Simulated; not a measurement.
# CH₃BFNS: one molecule under many settings

How do the results and run time of CH₃BFNS respond when the settings are drawn wide?

Program: an electronic-structure code, Gaussian basis. Level of theory: the settings change from run to run. These are calculated values, not measurements.

### Step 1. The geometry

An earlier PBE0-D4 in a triple-zeta def2 set relaxation fixed the geometry.

8 atoms, charge 0, spin multiplicity 1.

Atoms are counted from 1 here; the program's logs count them from 0.

Bond lengths: N1–C2 1.271 Å, N1–H6 1.024 Å, C2–B3 1.573 Å, C2–H7 1.096 Å, B3–F4 1.328 Å, B3–S5 1.793 Å, S5–H8 1.343 Å. Angles: C2–N1–H6 110.4°, N1–C2–B3 123.7°, N1–C2–H7 116.3°, B3–C2–H7 120.0°, C2–B3–F4 118.1°, C2–B3–S5 124.2°, F4–B3–S5 117.7°, B3–S5–H8 95.0°.

### Step 2. wB97M-V/6-31++G**

This run has charge +1, multiplicity 2, density fitting with def2-universal-jkfit.

File in.yaml:

```yaml
crystal:
  periodic: [false, false, false]
  atoms:
    - {symbol: N, position_ang: [-0.642086, 0.775050, 1.597581]}
    - {symbol: C, position_ang: [0.135792, 0.490770, 0.633933]}
    - {symbol: B, position_ang: [-0.246281, -0.486478, -0.538260]}
    - {symbol: F, position_ang: [-1.454024, -1.038248, -0.524330]}
    - {symbol: S, position_ang: [0.845951, -0.906383, -1.897243]}
    - {symbol: H, position_ang: [-1.533834, 0.282456, 1.493189]}
    - {symbol: H, position_ang: [1.122305, 0.967860, 0.649828]}
    - {symbol: H, position_ang: [1.864278, -0.142127, -1.470396]}
basis:
  gaussian: {orbitals: "6-31++G**", fitting: {mean_field: def2-universal-jkfit}}
total_charge: 1
magnetization: {spin_polarized: true, initial_magnetization: 1}
hamiltonian: {xc: {name: wB97M-V}}
```

Command:

```sh
$ dft run in.yaml --threads 2 --pin off --events-out ev --progress --plain --max-ram 4352MiB
```

Output, cut to the lines that bear on the results:

```text
Functional definition: wB97M-V
  name "wB97M-V"
  cite "Mardirossian & Head-Gordon, J. Chem. Phys. 144, 214110 (2016) doi:10.1063/1.4952647"
  cite "Becke, J. Chem. Phys. 107, 8554 (1997) doi:10.1063/1.475007"
  cite "Vydrov & Van Voorhis, J. Chem. Phys. 133, 244103 (2010) doi:10.1063/1.3521275"
  # Of w^i u^j: cxij and so on, Table III.
[...]
  gx(w, u) = 1 - cx + cx01*u + cx10*w
  gss(w, u) = css00 + css04*u^4 + css10*w + css20*w^2 + css43*w^4*u^3
  gos(w, u) = cos00 + cos10*w + (cos20 + cos21*u)*w^2 + (cos60 + cos61*u)*w^6
[...]
      + integral(e_c_pw_mod_opposite_spin*gos(b97_w_opposite, b97_u_opposite)) + vv10(b, c)
486 factors; integrals over basis functions are off by at most 3.0e-1 eV
486 factors; integrals over basis functions are off by at most 9.2e-5 eV
[...]
mean field -16793.26124989 eV, -617.1409680523 hartree, gradient 2.0e-5 eV, S^2 0.761049; 2 other end points of the search recorded, 0 dependent functions left out
reference -16793.26133524 eV, -617.1409711886 hartree; 23, 22 occupied and 94, 95 virtual orbitals, 486 factors
Total energy: -16793.26133524 eV, -617.1409711886 hartree
```

Wall time 14 s (2 threads of Intel Xeon Platinum 8559C, shared host); peak memory 0.48 GiB.

⟨S²⟩ 0.761.

### Step 3. wB97X/6-31G*

Set apart from the defaults: charge +1, multiplicity 2, a point charge of 2.00 e beside it.

in.yaml: that of step 2 with these lines changed.

```diff
@@ -12,5 +12,6 @@
 basis:
-  gaussian: {orbitals: "6-31++G**", fitting: {mean_field: def2-universal-jkfit}}
+  gaussian: {orbitals: "6-31G*", point_charges: [{charge: 2.00, position_ang: [5.543, -0.541, -0.225]}]}
 total_charge: 1
 magnetization: {spin_polarized: true, initial_magnetization: 1}
-hamiltonian: {xc: {name: wB97M-V}}
+hamiltonian: {xc: {name: wB97X}}
+output: {forces: true}
```

Same command.

Output, cut to the lines that bear on the results:

```text
Functional definition: wB97X
  name "wB97X"
  cite "Chai & Head-Gordon, J. Chem. Phys. 128, 084106 (2008) doi:10.1063/1.2834918"
  cite "Becke, J. Chem. Phys. 107, 8554 (1997) doi:10.1063/1.475007"
[...]
  # The coefficients of nought are those of the uniform gas.
[...]
      + exact_x_lr(omega)
[...]
      + integral(e_c_pw_opposite_spin*poly(b97_u_opposite, 1, cos1, cos2, cos3, cos4))
810 factors; integrals over basis functions are off by at most 8.4e-4 eV
203 factors; integrals over basis functions are off by at most 4.0e-6 eV
[...]
mean field -16788.50770453 eV, -616.9662784823 hartree, gradient 4.8e-5 eV, S^2 0.766426; 2 other end points of the search recorded, 0 dependent functions left out
[...]
reference -16788.50768404 eV, -616.9662777293 hartree; 23, 22 occupied and 62, 63 virtual orbitals, 810 factors
Total energy: -16788.50768404 eV, -616.9662777293 hartree
Atom 0 at    -0.642086     0.775050     1.597581 Å, force     0.760293    -2.305949    -3.925188 eV/Å
Atom 1 at     0.135792     0.490770     0.633933 Å, force     0.891371     2.779874     3.448205 eV/Å
Atom 2 at    -0.246281    -0.486478    -0.538260 Å, force    -1.821744    -2.002536    -1.916244 eV/Å
Atom 3 at    -1.454024    -1.038248    -0.524330 Å, force     0.938537     0.655640     0.366136 eV/Å
Atom 4 at     0.845951    -0.906383    -1.897243 Å, force    -0.151927     0.175453     0.488264 eV/Å
Atom 5 at    -1.533834     0.282456     1.493189 Å, force    -1.474145     0.589096     1.779177 eV/Å
Atom 6 at     1.122305     0.967860     0.649828 Å, force    -0.007518     0.086783    -0.111895 eV/Å
Atom 7 at     1.864278    -0.142127    -1.470396 Å, force     0.041620     0.179143    -0.089506 eV/Å
Dipole moment:    -0.235198     0.691092     1.004187 e Å
```

Wall time 8 s (2 threads of Intel Xeon Platinum 8559C, shared host); peak memory 0.39 GiB.

Largest force 4.615 eV/Å, ⟨S²⟩ 0.766.

### Step 4. rPW86-PBE/6-31G*

This run has charge +1, multiplicity 2, a grid of angular degree 11, D3(BJ) dispersion, high accuracy, the search for lower states set to off.

in.yaml: that of step 3 with these lines changed.

```diff
@@ -12,6 +12,7 @@
 basis:
-  gaussian: {orbitals: "6-31G*", point_charges: [{charge: 2.00, position_ang: [5.543, -0.541, -0.225]}]}
+  gaussian: {orbitals: "6-31G*", final_grid: {core_spheres: 5, valence_spheres: 4, degree: 11}}
 total_charge: 1
 magnetization: {spin_polarized: true, initial_magnetization: 1}
-hamiltonian: {xc: {name: wB97X}}
-output: {forces: true}
+hamiltonian: {xc: {name: rPW86-PBE}, dispersion: d3bj}
+accuracy: high
+scf: {lower_state_search: off}
```

The command is unchanged.

Output, cut to the lines that bear on the results:

```text
Functional definition: rPW86-PBE
  name "rPW86-PBE"
  cite "Murray, Lee & Langreth, J. Chem. Theory Comput. 5, 2754 (2009) doi:10.1021/ct900365q"
  cite "Perdew, Burke & Ernzerhof, Phys. Rev. Lett. 77, 3865 (1996) doi:10.1103/PhysRevLett.77.3865"
  parent pbe
[...]
1856 factors; integrals over basis functions are off by at most 3.5e-9 eV
[...]
mean field -16816.90544605 eV, -618.0098762344 hartree, gradient 8.8e-8 eV, S^2 0.754000; 0 other end points of the search recorded, 0 dependent functions left out
reference -16816.90545454 eV, -618.0098765465 hartree; 23, 22 occupied and 62, 63 virtual orbitals, 1856 factors
Total energy: -16817.07198591 eV, -618.0159964613 hartree
Checks for a lower state left out: stability, starts, cluster_reference, orbital_swaps, neighbouring_geometries, increment
```

Run time: 2.6 s. Hardware: 2 threads of Intel Xeon Platinum 8559C, shared host; peak memory 0.39 GiB.

⟨S²⟩ 0.754.

### Step 5. HSE06/def2-SVPD

Options: D3(BJ) with three-body dispersion, the search for lower states set to full.

in.yaml: that of step 4 with these lines changed.

```diff
@@ -12,7 +12,5 @@
 basis:
-  gaussian: {orbitals: "6-31G*", final_grid: {core_spheres: 5, valence_spheres: 4, degree: 11}}
-total_charge: 1
-magnetization: {spin_polarized: true, initial_magnetization: 1}
-hamiltonian: {xc: {name: rPW86-PBE}, dispersion: d3bj}
-accuracy: high
-scf: {lower_state_search: off}
+  gaussian: {orbitals: def2-SVPD}
+hamiltonian: {xc: {name: HSE06}, dispersion: d3bjatm}
+scf: {lower_state_search: full}
+output: {forces: true}
```

Launched as before.

Output, cut to the lines that bear on the results:

```text
Functional definition: HSE06
  name "HSE06"
  cite "Heyd, Scuseria & Ernzerhof, J. Chem. Phys. 118, 8207 (2003) doi:10.1063/1.1564060"
  cite "Krukau, Vydrov, Izmaylov & Scuseria, J. Chem. Phys. 125, 224106 (2006) doi:10.1063/1.2404663"
  cite "Heyd & Scuseria, J. Chem. Phys. 120, 7274 (2004) doi:10.1063/1.1668634"
  cite "Ernzerhof & Perdew, J. Chem. Phys. 109, 3313 (1998) doi:10.1063/1.476928"
  cite "Perdew, Burke & Ernzerhof, Phys. Rev. Lett. 77, 3865 (1996) doi:10.1103/PhysRevLett.77.3865"
  parent pbe
[...]
  # The whole range is PBE's own exchange, as in plane waves. The composition of these papers is wPBEh.
[...]
1155 factors; their error is unknown
141 factors; integrals over basis functions are off by at most 8.6e-7 eV
[...]
mean field -16787.92951528 eV, -616.9450304191 hartree, gradient 4.0e-5 eV, S^2 0.000000; 0 other end points of the search recorded, 0 dependent functions left out
[...]
reference -16787.92956827 eV, -616.9450323664 hartree; 23, 23 occupied and 111, 111 virtual orbitals, 1155 factors
Total energy: -16788.03911415 eV, -616.9490581032 hartree
Atom 0 at    -0.642086     0.775050     1.597581 Å, force    -0.167251     0.061418     0.202046 eV/Å
Atom 1 at     0.135792     0.490770     0.633933 Å, force     0.060266    -0.082653    -0.151628 eV/Å
Atom 2 at    -0.246281    -0.486478    -0.538260 Å, force     0.119018     0.077104     0.022129 eV/Å
Atom 3 at    -1.454024    -1.038248    -0.524330 Å, force    -0.234851    -0.112807    -0.000795 eV/Å
Atom 4 at     0.845951    -0.906383    -1.897243 Å, force    -0.096620    -0.149712    -0.152610 eV/Å
Atom 5 at    -1.533834     0.282456     1.493189 Å, force    -0.103110    -0.024461     0.035094 eV/Å
Atom 6 at     1.122305     0.967860     0.649828 Å, force     0.243504     0.109892    -0.008935 eV/Å
Atom 7 at     1.864278    -0.142127    -1.470396 Å, force     0.179044     0.121220     0.054700 eV/Å
Dipole moment:     0.264093    -0.032772    -0.229508 e Å
```

Run time: 2.7 s. Hardware: 2 threads of Intel Xeon Platinum 8559C, shared host; peak memory 0.39 GiB.

Largest force 0.269 eV/Å, dipole 1.69 D.

### Step 6. CAM-B3LYP/cc-pVTZ

Options: unrestricted orbitals, D3(BJ) dispersion.

in.yaml: that of step 5 with these lines changed.

```diff
@@ -12,5 +12,5 @@
 basis:
-  gaussian: {orbitals: def2-SVPD}
-hamiltonian: {xc: {name: HSE06}, dispersion: d3bjatm}
-scf: {lower_state_search: full}
+  gaussian: {orbitals: cc-pVTZ}
+magnetization: {spin_polarized: true, initial_magnetization: 0}
+hamiltonian: {xc: {name: CAM-B3LYP}, dispersion: d3bj}
 output: {forces: true}
```

Same command.

Output, cut to the lines that bear on the results:

```text
Functional definition: CAM-B3LYP
  name "CAM-B3LYP"
  cite "Yanai, Tew & Handy, Chem. Phys. Lett. 393, 51 (2004) doi:10.1016/j.cplett.2004.06.011"
  cite "Iikura, Tsuneda, Yanai & Hirao, J. Chem. Phys. 115, 3540 (2001) doi:10.1063/1.1383587"
  cite "Becke, Phys. Rev. A 38, 3098 (1988) doi:10.1103/PhysRevA.38.3098"
  cite "Lee, Yang & Parr, Phys. Rev. B 37, 785 (1988) doi:10.1103/PhysRevB.37.785"
  cite "Vosko, Wilk & Nusair, Can. J. Phys. 58, 1200 (1980) doi:10.1139/p80-159"
[...]
  # Exact exchange under (alpha + beta erf(omega r))/r, Becke's under what is left of 1/r.
[...]
1161 factors; their error is unknown
261 factors; integrals over basis functions are off by at most 1.3e-5 eV
[...]
mean field -16806.78855502 eV, -617.6380873465 hartree, gradient 1.9e-5 eV, S^2 0.000000; 0 other end points of the search recorded, 0 dependent functions left out
[...]
reference -16806.78866699 eV, -617.6380914614 hartree; 23, 23 occupied and 173, 173 virtual orbitals, 1161 factors
Total energy: -16806.91937315 eV, -617.6428948242 hartree
Atom 0 at    -0.642086     0.775050     1.597581 Å, force     0.048601    -0.104154    -0.192885 eV/Å
Atom 1 at     0.135792     0.490770     0.633933 Å, force    -0.030398     0.068502     0.134819 eV/Å
Atom 2 at    -0.246281    -0.486478    -0.538260 Å, force    -0.089340    -0.005815     0.043015 eV/Å
Atom 3 at    -1.454024    -1.038248    -0.524330 Å, force     0.089298     0.048677     0.014802 eV/Å
Atom 4 at     0.845951    -0.906383    -1.897243 Å, force     0.033006     0.039933     0.036835 eV/Å
Atom 5 at    -1.533834     0.282456     1.493189 Å, force     0.064505     0.039589     0.012688 eV/Å
Atom 6 at     1.122305     0.967860     0.649828 Å, force    -0.108750    -0.053010    -0.004008 eV/Å
Atom 7 at     1.864278    -0.142127    -1.470396 Å, force    -0.006922    -0.033721    -0.045266 eV/Å
Dipole moment:     0.248423    -0.029162    -0.213482 e Å
```

Run time: 7 s. Hardware: 2 threads of Intel Xeon Platinum 8559C, shared host; peak memory 0.64 GiB.

Largest force 0.225 eV/Å, dipole 1.58 D, ⟨S²⟩ 0.000.

### Step 7. B97/6-31++G**

in.yaml: that of step 6 with these lines changed.

```diff
@@ -12,5 +12,4 @@
 basis:
-  gaussian: {orbitals: cc-pVTZ}
-magnetization: {spin_polarized: true, initial_magnetization: 0}
-hamiltonian: {xc: {name: CAM-B3LYP}, dispersion: d3bj}
+  gaussian: {orbitals: "6-31++G**"}
+hamiltonian: {xc: {name: B97}}
 output: {forces: true}
```

The command is unchanged.

Output, cut to the lines that bear on the results:

```text
Functional definition: B97
  name "B97"
  cite "Becke, J. Chem. Phys. 107, 8554 (1997) doi:10.1063/1.475007"
[...]
      + integral(e_c_pw_opposite_spin*poly(b97_u_opposite, cos0, cos1, cos2))
1024 factors; integrals over basis functions are off by at most 1.3e-3 eV
[...]
mean field -16802.61846042 eV, -617.4848391967 hartree, gradient 3.4e-5 eV, S^2 0.000000; 0 other end points of the search recorded, 0 dependent functions left out
[...]
reference -16802.61850816 eV, -617.4848409509 hartree; 23, 23 occupied and 94, 94 virtual orbitals, 1024 factors
Total energy: -16802.61850816 eV, -617.4848409509 hartree
Atom 0 at    -0.642086     0.775050     1.597581 Å, force    -0.430108     0.335680     0.791209 eV/Å
Atom 1 at     0.135792     0.490770     0.633933 Å, force     0.499533    -0.135016    -0.537024 eV/Å
Atom 2 at    -0.246281    -0.486478    -0.538260 Å, force     0.283332     0.187067     0.070496 eV/Å
Atom 3 at    -1.454024    -1.038248    -0.524330 Å, force    -0.586467    -0.275291     0.000190 eV/Å
Atom 4 at     0.845951    -0.906383    -1.897243 Å, force     0.151289    -0.174772    -0.358142 eV/Å
Atom 5 at    -1.533834     0.282456     1.493189 Å, force    -0.168856    -0.070117     0.013713 eV/Å
Atom 6 at     1.122305     0.967860     0.649828 Å, force     0.106445     0.062637     0.016569 eV/Å
Atom 7 at     1.864278    -0.142127    -1.470396 Å, force     0.144832     0.069811     0.002989 eV/Å
Dipole moment:     0.254520    -0.030042    -0.218873 e Å
```

It took 4.6 s on 2 threads of Intel Xeon Platinum 8559C, shared host; peak memory 0.39 GiB.

Largest force 0.961 eV/Å, dipole 1.62 D.

### Step 8. r2SCAN0/def2-TZVP

Set apart from the defaults: atoms shaken by 0.15 Å, the search for lower states set to off.

File in.yaml:

```yaml
crystal:
  periodic: [false, false, false]
  atoms:
    - {symbol: N, position_ang: [-0.636476, 0.557736, 1.664884]}
    - {symbol: C, position_ang: [0.291076, 0.311883, 0.453026]}
    - {symbol: B, position_ang: [-0.220572, -0.894695, -0.541579]}
    - {symbol: F, position_ang: [-1.557072, -0.946457, -0.698421]}
    - {symbol: S, position_ang: [0.835998, -1.003836, -1.630426]}
    - {symbol: H, position_ang: [-1.380698, 0.270778, 1.414416]}
    - {symbol: H, position_ang: [1.170147, 0.998734, 0.896765]}
    - {symbol: H, position_ang: [1.827081, -0.190926, -1.487644]}
basis:
  gaussian: {orbitals: def2-TZVP}
hamiltonian: {xc: {name: r2SCAN0}}
scf: {lower_state_search: off}
```

Same command.

Output, cut to the lines that bear on the results:

```text
Functional definition: r2SCAN0
  name "r2SCAN0"
  cite "Bursch, Neugebauer, Ehlert & Grimme, J. Chem. Phys. 156, 134105 (2022) doi:10.1063/5.0086040"
  cite "Furness, Kaplan, Ning, Perdew & Sun, J. Phys. Chem. Lett. 11, 8208 (2020) doi:10.1021/acs.jpclett.0c02405"
  cite "Furness, Kaplan, Ning, Perdew & Sun, J. Phys. Chem. Lett. 11, 9248 (2020) doi:10.1021/acs.jpclett.0c03077"
  parent r2scan
[...]
1063 factors; their error is unknown
[...]
mean field -16798.18622096 eV, -617.3219574007 hartree, gradient 8.3e-6 eV, S^2 0.000000; 0 other end points of the search recorded, 0 dependent functions left out
reference -16798.18622919 eV, -617.3219577031 hartree; 23, 23 occupied and 156, 156 virtual orbitals, 1063 factors
Total energy: -16798.18622919 eV, -617.3219577031 hartree
Checks for a lower state left out: stability, starts, cluster_reference, orbital_swaps, neighbouring_geometries, increment
```

It took 2.2 s on 2 threads of Intel Xeon Platinum 8559C, shared host; peak memory 0.39 GiB.

### Step 9. BHLYP/def2-TZVP

Set apart from the defaults: a grid of angular degree 23, D3(BJ) with three-body dispersion, high accuracy.

File in.yaml:

```yaml
crystal:
  periodic: [false, false, false]
  atoms:
    - {symbol: N, position_ang: [-0.642086, 0.775050, 1.597581]}
    - {symbol: C, position_ang: [0.135792, 0.490770, 0.633933]}
    - {symbol: B, position_ang: [-0.246281, -0.486478, -0.538260]}
    - {symbol: F, position_ang: [-1.454024, -1.038248, -0.524330]}
    - {symbol: S, position_ang: [0.845951, -0.906383, -1.897243]}
    - {symbol: H, position_ang: [-1.533834, 0.282456, 1.493189]}
    - {symbol: H, position_ang: [1.122305, 0.967860, 0.649828]}
    - {symbol: H, position_ang: [1.864278, -0.142127, -1.470396]}
basis:
  gaussian: {orbitals: def2-TZVP, final_grid: {core_spheres: 8, valence_spheres: 7, degree: 23}}
hamiltonian: {xc: {name: BHLYP}, dispersion: d3bjatm}
accuracy: high
```

Launched as before.

Output:

```text
Functional definition: BHLYP
  name "BHLYP"
  cite "Becke, J. Chem. Phys. 98, 1372 (1993) doi:10.1063/1.464304"
  cite "Becke, Phys. Rev. A 38, 3098 (1988) doi:10.1103/PhysRevA.38.3098"
  cite "Lee, Yang & Parr, Phys. Rev. B 37, 785 (1988) doi:10.1103/PhysRevB.37.785"
  parameter a = 0.5
  exchange = (1 - a)*b88_x + a*exact_x
  correlation = lyp_c
3157 factors; integrals over basis functions are off by at most 4.0e-8 eV
mean field evaluation 1: about -16801.5450 eV, gradient 4.6e1 eV
mean field evaluation 2: about -16801.0181 eV, gradient 5.1e1 eV
mean field evaluation 4: about -16805.8757 eV, gradient 3.0e0 eV
mean field evaluation 8: about -16806.0079 eV, gradient 2.7e-1 eV
mean field evaluation 16: about -16806.0081 eV, gradient 2.0e-4 eV
mean field -16806.00808071 eV, -617.6094054446 hartree, gradient 9.1e-8 eV, S^2 0.000000; 0 other end points of the search recorded, 0 dependent functions left out
reference -16806.00810674 eV, -617.6094064011 hartree; 23, 23 occupied and 156, 156 virtual orbitals, 3157 factors
Total energy: -16806.23842262 eV, -617.6178703536 hartree
```

It took 7 s on 2 threads of Intel Xeon Platinum 8559C, shared host; peak memory 0.83 GiB.

### Step 10. LC-wPBE/aug-cc-pVTZ

Options: multiplicity 3, atoms shaken by 0.03 Å, the search for lower states set to full.

File in.yaml:

```yaml
crystal:
  periodic: [false, false, false]
  atoms:
    - {symbol: N, position_ang: [-0.625599, 0.797835, 1.556809]}
    - {symbol: C, position_ang: [0.127822, 0.454461, 0.651529]}
    - {symbol: B, position_ang: [-0.208781, -0.490539, -0.509467]}
    - {symbol: F, position_ang: [-1.458207, -1.028130, -0.510673]}
    - {symbol: S, position_ang: [0.846842, -0.915865, -1.932439]}
    - {symbol: H, position_ang: [-1.568974, 0.241383, 1.514886]}
    - {symbol: H, position_ang: [1.149772, 0.959963, 0.634064]}
    - {symbol: H, position_ang: [1.842744, -0.093179, -1.438496]}
basis:
  gaussian: {orbitals: aug-cc-pVTZ}
magnetization: {spin_polarized: true, initial_magnetization: 2}
hamiltonian: {xc: {name: LC-wPBE}}
scf: {lower_state_search: full}
output: {forces: true}
```

Same command.

Output, cut to the lines that bear on the results:

```text
Functional definition: LC-wPBE
  name "LC-wPBE"
  cite "Vydrov & Scuseria, J. Chem. Phys. 125, 234109 (2006) doi:10.1063/1.2409292"
  cite "Heyd & Scuseria, J. Chem. Phys. 120, 7274 (2004) doi:10.1063/1.1668634"
  cite "Ernzerhof & Perdew, J. Chem. Phys. 109, 3313 (1998) doi:10.1063/1.476928"
  cite "Perdew, Burke & Ernzerhof, Phys. Rev. Lett. 77, 3865 (1996) doi:10.1103/PhysRevLett.77.3865"
  parent pbe
[...]
1372 factors; their error is unknown
627 factors; integrals over basis functions are off by at most 4.1e-5 eV
[...]
mean field -16798.42291625 eV, -617.3306557920 hartree, gradient 6.8e-5 eV, S^2 2.011718; 12 other end points of the search recorded, 0 dependent functions left out
[...]
reference -16798.42291626 eV, -617.3306557924 hartree; 24, 22 occupied and 279, 281 virtual orbitals, 1372 factors
Total energy: -16798.42291626 eV, -617.3306557924 hartree
Atom 0 at    -0.625599     0.797835     1.556809 Å, force    -6.217161    -1.712527     1.817853 eV/Å
Atom 1 at     0.127822     0.454461     0.651529 Å, force     5.761958     0.242267    -3.615265 eV/Å
Atom 2 at    -0.208781    -0.490539    -0.509467 Å, force    -0.568279     0.101924     0.008169 eV/Å
Atom 3 at    -1.458207    -1.028130    -0.510673 Å, force     0.161945     0.023454     0.128964 eV/Å
Atom 4 at     0.846842    -0.915865    -1.932439 Å, force     0.844854     0.961951     0.967597 eV/Å
Atom 5 at    -1.568974     0.241383     1.514886 Å, force     1.616441     1.951307     1.488815 eV/Å
Atom 6 at     1.149772     0.959963     0.634064 Å, force    -1.004064    -0.820856    -0.131351 eV/Å
Atom 7 at     1.842744    -0.093179    -1.438496 Å, force    -0.595693    -0.747519    -0.664781 eV/Å
Dipole moment:     0.121681     0.295807     0.385611 e Å
```

It took 83 s on 2 threads of Intel Xeon Platinum 8559C, shared host; peak memory 1.6 GiB.

Largest force 6.807 eV/Å, dipole 2.41 D, ⟨S²⟩ 2.012.

### Step 11. The runs in one table

```tsv
level	charge	multiplicity	geometry	functions	energy (eV)	time
wB97M-V/6-31++G**	1	2	relaxed	117	-16793.261	14 s
wB97X/6-31G*	1	2	relaxed, point charge	85	-16788.508	8 s
rPW86-PBE/6-31G*	1	2	relaxed	85	-16817.072	2.6 s
HSE06/def2-SVPD	0	1	relaxed	134	-16788.039	2.7 s
CAM-B3LYP/cc-pVTZ	0	1	relaxed	196	-16806.919	7 s
B97/6-31++G**	0	1	relaxed	117	-16802.619	4.6 s
r2SCAN0/def2-TZVP	0	1	shaken	179	-16798.186	2.2 s
BHLYP/def2-TZVP	0	1	relaxed	179	-16806.238	7 s
LC-wPBE/aug-cc-pVTZ	0	3	shaken	303	-16798.423	83 s
```

### Step 12. Results

| quantity | value |
| --- | --- |
| runs | 9 |
| quickest | r2SCAN0/def2-TZVP, 2.2 s |
| slowest | LC-wPBE/aug-cc-pVTZ, 83 s |
| spread of total energies, same state and geometry | 18.9 eV |
| dipole, same state and geometry | 1.58 to 1.69 D |

What this shows: LC-wPBE/aug-cc-pVTZ took 37 times as long as r2SCAN0/def2-TZVP. The jobs differ in tasks and options as well as level. At the PBE0-D4/def2-TZVP geometry and in the same state, runs without warnings or point charges leave forces up to 0.96 eV/Å (B97/6-31++G**). At that geometry and state the dipole changes by 7 % between the lowest and highest value.
